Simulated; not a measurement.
# C3H7BFN: a spread of methods and bases

How do the results and run time of C3H7BFN respond when the settings are drawn wide?

Method: the settings change from run to run; program: unnamed code, Gaussian basis.

**1. The relaxed structure**

The structure was relaxed beforehand with PBE0-D4 in a triple-zeta def2 set.

SMILES `N=CBCCF`, 13 atoms, charge 0, spin multiplicity 1.

Atoms are counted from 1 here; the program's logs count them from 0.

Bond lengths: N1–C2 1.277 Å, N1–H7 1.025 Å, C2–B3 1.566 Å, C2–H8 1.095 Å, B3–C4 1.559 Å, B3–H9 1.202 Å, C4–C5 1.509 Å, C4–H10 1.102 Å, C4–H11 1.098 Å, C5–F6 1.389 Å, C5–H12 1.094 Å, C5–H13 1.095 Å. Angles: C2–N1–H7 109.6°, N1–C2–B3 122.7°, N1–C2–H8 115.5°, B3–C2–H8 121.7°, C2–B3–C4 125.0°, C2–B3–H9 116.1°, C4–B3–H9 118.7°, B3–C4–C5 117.4°, B3–C4–H10 106.3°, B3–C4–H11 109.1°, C5–C4–H10 109.2°, C5–C4–H11 110.3°, H10–C4–H11 103.5°, C4–C5–F6 109.5°, C4–C5–H12 112.4°, C4–C5–H13 111.7°, F6–C5–H12 107.1°, F6–C5–H13 107.4° and more.

**2. SPW92/aug-cc-pVTZ**

in.yaml

```yaml
crystal:
  periodic: [false, false, false]
  atoms:
    - {symbol: N, position_ang: [-1.582101, 2.272686, 0.610041]}
    - {symbol: C, position_ang: [-0.968815, 1.152576, 0.638857]}
    - {symbol: B, position_ang: [-0.604337, 0.353350, -0.658087]}
    - {symbol: C, position_ang: [0.522237, -0.719745, -0.760715]}
    - {symbol: C, position_ang: [1.165791, -1.175950, 0.525387]}
    - {symbol: F, position_ang: [0.197879, -1.712195, 1.364295]}
    - {symbol: H, position_ang: [-1.854191, 2.491458, -0.353408]}
    - {symbol: H, position_ang: [-0.649488, 0.816047, 1.630555]}
    - {symbol: H, position_ang: [-1.199318, 0.663836, -1.655314]}
    - {symbol: H, position_ang: [1.294469, -0.295469, -1.422460]}
    - {symbol: H, position_ang: [0.145745, -1.583240, -1.325305]}
    - {symbol: H, position_ang: [1.916675, -1.954206, 0.361941]}
    - {symbol: H, position_ang: [1.636058, -0.343848, 1.059013]}
basis:
  gaussian: {orbitals: aug-cc-pVTZ}
hamiltonian: {xc: {name: SPW92}}
```

Command:

```console
dft run in.yaml --threads 4 --pin off --events-out ev --progress --plain --max-ram 10444MiB
```

Standard output:

```text
Functional definition: SPW92
  name "SPW92"
  cite "Dirac, Proc. Camb. Phil. Soc. 26, 376 (1930) doi:10.1017/S0305004100016108"
  cite "Slater, Phys. Rev. 81, 385 (1951) doi:10.1103/PhysRev.81.385"
  cite "Perdew & Wang, Phys. Rev. B 45, 13244 (1992) doi:10.1103/PhysRevB.45.13244"
  exchange = slater_x
  correlation = pw_c
1685 factors; their error is unknown
mean field evaluation 1: about -8025.6064 eV, gradient 8.7e1 eV
mean field evaluation 2: about -7994.5962 eV, gradient 1.4e2 eV
mean field evaluation 4: about -8041.3253 eV, gradient 2.6e1 eV
mean field evaluation 8: about -8042.8237 eV, gradient 2.4e-1 eV
mean field evaluation 16: about -8042.7575 eV, gradient 8.4e-4 eV
mean field -8042.75754945 eV, -295.5658883656 hartree, gradient 6.4e-5 eV, S^2 0.000000; 0 other end points of the search recorded, 0 dependent functions left out
reference -8042.75761357 eV, -295.5658907217 hartree; 23, 23 occupied and 414, 414 virtual orbitals, 1685 factors
Total energy: -8042.75761357 eV, -295.5658907217 hartree
```

Run time: 5.5 s. Hardware: 4 threads of Intel Xeon Platinum 8375C at 2.90GHz, shared host; peak memory 0.86 GiB.

**3. B97M-V/6-31++G****

Changes to in.yaml since step 2:

```diff
@@ -17,3 +17,4 @@
 basis:
-  gaussian: {orbitals: aug-cc-pVTZ}
-hamiltonian: {xc: {name: SPW92}}
+  gaussian: {orbitals: "6-31++G**"}
+hamiltonian: {xc: {name: B97M-V}}
+output: {forces: true}
```

Same command.

Standard output (excerpt; [...] marks lines left out):

```text
Functional definition: B97M-V
  name "B97M-V"
  cite "Mardirossian & Head-Gordon, J. Chem. Phys. 142, 074111 (2015) doi:10.1063/1.4907719"
  cite "Becke, J. Chem. Phys. 107, 8554 (1997) doi:10.1063/1.475007"
  cite "Vydrov & Van Voorhis, J. Chem. Phys. 133, 244103 (2010) doi:10.1063/1.3521275"
  # Of w^i u^j: cxij and so on, Table III.
[...]
  gx(w, u) = cx00 + cx01*u + cx02*u^2 + (cx10 + cx11*u)*w
  gss(w, u) = css00 + css02*u^2 + css10*w + (css32*w^3 + css42*w^4)*u^2
  gos(w, u) = cos00 + cos01*u + cos03*u^3 + cos10*w + cos32*w^3*u^2
[...]
      + integral(e_c_pw_mod_opposite_spin*gos(b97_w_opposite, b97_u_opposite)) + vv10(b, c)
1539 factors; their error is unknown
[...]
mean field -8106.84603056 eV, -297.9210966053 hartree, gradient 7.5e-5 eV, S^2 0.000000; 0 other end points of the search recorded, 0 dependent functions left out
[...]
Atom 3 at     0.522237    -0.719745    -0.760715 Å, force    -0.024412    -0.004786    -0.068232 eV/Å
Atom 4 at     1.165791    -1.175950     0.525387 Å, force     0.453828     0.167425    -0.278435 eV/Å
Atom 5 at     0.197879    -1.712195     1.364295 Å, force    -0.310693    -0.126682     0.215181 eV/Å
Atom 6 at    -1.854191     2.491458    -0.353408 Å, force     0.021025    -0.046871     0.025594 eV/Å
Atom 7 at    -0.649488     0.816047     1.630555 Å, force    -0.021746     0.036689    -0.040796 eV/Å
Atom 8 at    -1.199318     0.663836    -1.655314 Å, force    -0.021276     0.028395    -0.035169 eV/Å
Atom 9 at     1.294469    -0.295469    -1.422460 Å, force    -0.039743    -0.056128     0.038396 eV/Å
Atom 10 at     0.145745    -1.583240    -1.325305 Å, force     0.035916     0.045001     0.025902 eV/Å
Atom 11 at     1.916675    -1.954206     0.361941 Å, force    -0.060990     0.056209     0.046481 eV/Å
Atom 12 at     1.636058    -0.343848     1.059013 Å, force    -0.043274    -0.064586    -0.011534 eV/Å
Dipole moment:     0.419596    -0.169879    -0.495558 e Å
```

Wall time 8.5 s (4 threads of Intel Xeon Platinum 8375C at 2.90GHz, shared host); peak memory 0.3 GiB.

Largest force 0.569 eV/Å, dipole 3.22 D.

**4. rPW86-PBE/cc-pVTZ-DK**

Options: the search for lower states set to off.

Changes to in.yaml since step 3:

```diff
@@ -17,4 +17,4 @@
 basis:
-  gaussian: {orbitals: "6-31++G**"}
-hamiltonian: {xc: {name: B97M-V}}
-output: {forces: true}
+  gaussian: {orbitals: cc-pVTZ-DK}
+hamiltonian: {xc: {name: rPW86-PBE}}
+scf: {lower_state_search: off}
```

Same command.

Standard output (excerpt; [...] marks lines left out):

```text
Functional definition: rPW86-PBE
  name "rPW86-PBE"
  cite "Murray, Lee & Langreth, J. Chem. Theory Comput. 5, 2754 (2009) doi:10.1021/ct900365q"
  cite "Perdew, Burke & Ernzerhof, Phys. Rev. Lett. 77, 3865 (1996) doi:10.1103/PhysRevLett.77.3865"
  parent pbe
[...]
1452 factors; their error is unknown
[...]
mean field -8131.52333708 eV, -298.8279708931 hartree, gradient 4.7e-6 eV, S^2 0.000000; 0 other end points of the search recorded, 0 dependent functions left out
reference -8131.52344857 eV, -298.8279749903 hartree; 23, 23 occupied and 255, 255 virtual orbitals, 1452 factors
Total energy: -8131.52344857 eV, -298.8279749903 hartree
Relativity: scalar
Checks for a lower state left out: stability, starts, cluster_reference, orbital_swaps, neighbouring_geometries, increment
```

Wall time 4.5 s (4 threads of Intel Xeon Platinum 8375C at 2.90GHz, shared host); peak memory 0.38 GiB.

**5. PBE0/aug-pcseg-2**

Options: charge -1, multiplicity 2, high accuracy.

Changes to in.yaml since step 4:

```diff
@@ -17,4 +17,6 @@
 basis:
-  gaussian: {orbitals: cc-pVTZ-DK}
-hamiltonian: {xc: {name: rPW86-PBE}}
-scf: {lower_state_search: off}
+  gaussian: {orbitals: aug-pcseg-2}
+total_charge: -1
+magnetization: {spin_polarized: true, initial_magnetization: 1}
+hamiltonian: {xc: {name: PBE0}}
+accuracy: high
```

The command is unchanged.

Standard output (excerpt; [...] marks lines left out):

```text
Functional definition: PBE0
  name "PBE0"
  cite "Adamo & Barone, J. Chem. Phys. 110, 6158 (1999) doi:10.1063/1.478522"
  cite "Perdew, Burke & Ernzerhof, Phys. Rev. Lett. 77, 3865 (1996) doi:10.1103/PhysRevLett.77.3865"
  parent pbe
[...]
6525 factors; integrals over basis functions are off by at most 3.5e-9 eV
[...]
mean field -8101.64540238 eV, -297.7299770451 hartree, gradient 8.6e-8 eV, S^2 0.761290; 10 other end points of the search recorded, 0 dependent functions left out
reference -8101.64540805 eV, -297.7299772533 hartree; 24, 23 occupied and 413, 414 virtual orbitals, 6525 factors
Total energy: -8101.64540805 eV, -297.7299772533 hartree
```

Wall time 3.7 min (4 threads of Intel Xeon Platinum 8375C at 2.90GHz, shared host); peak memory 8 GiB.

⟨S²⟩ 0.761.

**6. BLYP/6-31++G****

Set apart from the defaults: density fitting with def2-universal-jkfit, a point charge of 2.00 e beside it.

Changes to in.yaml since step 5:

```diff
@@ -17,6 +17,4 @@
 basis:
-  gaussian: {orbitals: aug-pcseg-2}
-total_charge: -1
-magnetization: {spin_polarized: true, initial_magnetization: 1}
-hamiltonian: {xc: {name: PBE0}}
-accuracy: high
+  gaussian: {orbitals: "6-31++G**", fitting: {mean_field: def2-universal-jkfit}, point_charges: [{charge: 2.00, position_ang: [4.460, 0.441, -0.914]}]}
+hamiltonian: {xc: {name: BLYP}}
+output: {forces: true}
```

Launched as before.

Standard output (excerpt; [...] marks lines left out):

```text
Functional definition: BLYP
  name "BLYP"
  cite "Becke, Phys. Rev. A 38, 3098 (1988) doi:10.1103/PhysRevA.38.3098"
  cite "Lee, Yang & Parr, Phys. Rev. B 37, 785 (1988) doi:10.1103/PhysRevB.37.785"
[...]
580 factors; integrals over basis functions are off by at most 2.4e-1 eV
[...]
mean field -8105.93546138 eV, -297.8876338055 hartree, gradient 1.0e-5 eV, S^2 0.000000; 3 other end points of the search recorded, 0 dependent functions left out
[...]
reference -8105.93594583 eV, -297.8876516084 hartree; 23, 23 occupied and 133, 133 virtual orbitals, 580 factors
Total energy: -8105.93594583 eV, -297.8876516084 hartree
Atom 0 at    -1.582101     2.272686     0.610041 Å, force     0.699081    -1.098155    -0.831399 eV/Å
Atom 1 at    -0.968815     1.152576     0.638857 Å, force    -0.033287     0.823508     1.826729 eV/Å
[...]
Atom 3 at     0.522237    -0.719745    -0.760715 Å, force    -0.346710    -0.224818    -0.170525 eV/Å
Atom 4 at     1.165791    -1.175950     0.525387 Å, force     0.916609    -0.192756    -0.294364 eV/Å
Atom 5 at     0.197879    -1.712195     1.364295 Å, force    -0.317779    -0.086008     0.378079 eV/Å
Atom 6 at    -1.854191     2.491458    -0.353408 Å, force    -0.692228     1.039932    -0.327942 eV/Å
Atom 7 at    -0.649488     0.816047     1.630555 Å, force     0.127544    -0.336111     0.333049 eV/Å
Atom 8 at    -1.199318     0.663836    -1.655314 Å, force    -0.016647    -0.094786     0.291361 eV/Å
Atom 9 at     1.294469    -0.295469    -1.422460 Å, force     1.264589     0.903701     0.799580 eV/Å
Atom 10 at     0.145745    -1.583240    -1.325305 Å, force    -0.330099    -0.261357    -0.146427 eV/Å
Atom 11 at     1.916675    -1.954206     0.361941 Å, force     0.289823    -0.330308    -0.108344 eV/Å
Atom 12 at     1.636058    -0.343848     1.059013 Å, force     0.458243     0.601199     0.052476 eV/Å
Dipole moment:    -2.575908     0.305232     0.326959 e Å
```

It took 6 s on 4 threads of Intel Xeon Platinum 8375C at 2.90GHz, shared host.

Largest force 2.020 eV/Å, dipole 12.56 D.

**7. BLYP/def2-mTZVP**

This run has relativity set to none.

Changes to in.yaml since step 6:

```diff
@@ -17,4 +17,4 @@
 basis:
-  gaussian: {orbitals: "6-31++G**", fitting: {mean_field: def2-universal-jkfit}, point_charges: [{charge: 2.00, position_ang: [4.460, 0.441, -0.914]}]}
-hamiltonian: {xc: {name: BLYP}}
+  gaussian: {orbitals: def2-mTZVP}
+hamiltonian: {xc: {name: BLYP}, pseudopotentials: {relativity: none}}
 output: {forces: true}
```

The command is unchanged.

Standard output (excerpt; [...] marks lines left out):

```text
Functional definition: BLYP
  name "BLYP"
  cite "Becke, Phys. Rev. A 38, 3098 (1988) doi:10.1103/PhysRevA.38.3098"
  cite "Lee, Yang & Parr, Phys. Rev. B 37, 785 (1988) doi:10.1103/PhysRevB.37.785"
[...]
1315 factors; their error is unknown
[...]
mean field -8107.16163851 eV, -297.9326949836 hartree, gradient 3.3e-5 eV, S^2 0.000000; 0 other end points of the search recorded, 0 dependent functions left out
[...]
reference -8107.16202417 eV, -297.9327091563 hartree; 23, 23 occupied and 112, 112 virtual orbitals, 1315 factors
Total energy: -8107.16202417 eV, -297.9327091563 hartree
Atom 0 at    -1.582101     2.272686     0.610041 Å, force    -0.426202     0.966207     0.526326 eV/Å
Atom 1 at    -0.968815     1.152576     0.638857 Å, force     0.425788    -0.849527    -0.090794 eV/Å
Atom 2 at    -0.604337     0.353350    -0.658087 Å, force    -0.139874     0.014040    -0.085309 eV/Å
Atom 3 at     0.522237    -0.719745    -0.760715 Å, force    -0.119031     0.150452    -0.214549 eV/Å
Atom 4 at     1.165791    -1.175950     0.525387 Å, force     0.783055     0.236457    -0.355709 eV/Å
Atom 5 at     0.197879    -1.712195     1.364295 Å, force    -0.851359    -0.526822     0.793909 eV/Å
Atom 6 at    -1.854191     2.491458    -0.353408 Å, force    -0.193750     0.180659    -0.489965 eV/Å
Atom 7 at    -0.649488     0.816047     1.630555 Å, force     0.038554    -0.042503     0.185024 eV/Å
Atom 8 at    -1.199318     0.663836    -1.655314 Å, force     0.000707     0.005088    -0.016689 eV/Å
Atom 9 at     1.294469    -0.295469    -1.422460 Å, force     0.194392     0.044898    -0.167217 eV/Å
Atom 10 at     0.145745    -1.583240    -1.325305 Å, force    -0.043021    -0.194842    -0.130935 eV/Å
Atom 11 at     1.916675    -1.954206     0.361941 Å, force     0.186837    -0.134081    -0.035212 eV/Å
Atom 12 at     1.636058    -0.343848     1.059013 Å, force     0.143904     0.149976     0.081120 eV/Å
Dipole moment:     0.403641    -0.171839    -0.494368 e Å
```

Wall time 2.3 s (4 threads of Intel Xeon Platinum 8375C at 2.90GHz, shared host).

Largest force 1.278 eV/Å, dipole 3.17 D.

(Part 1 of 2 ends here.)
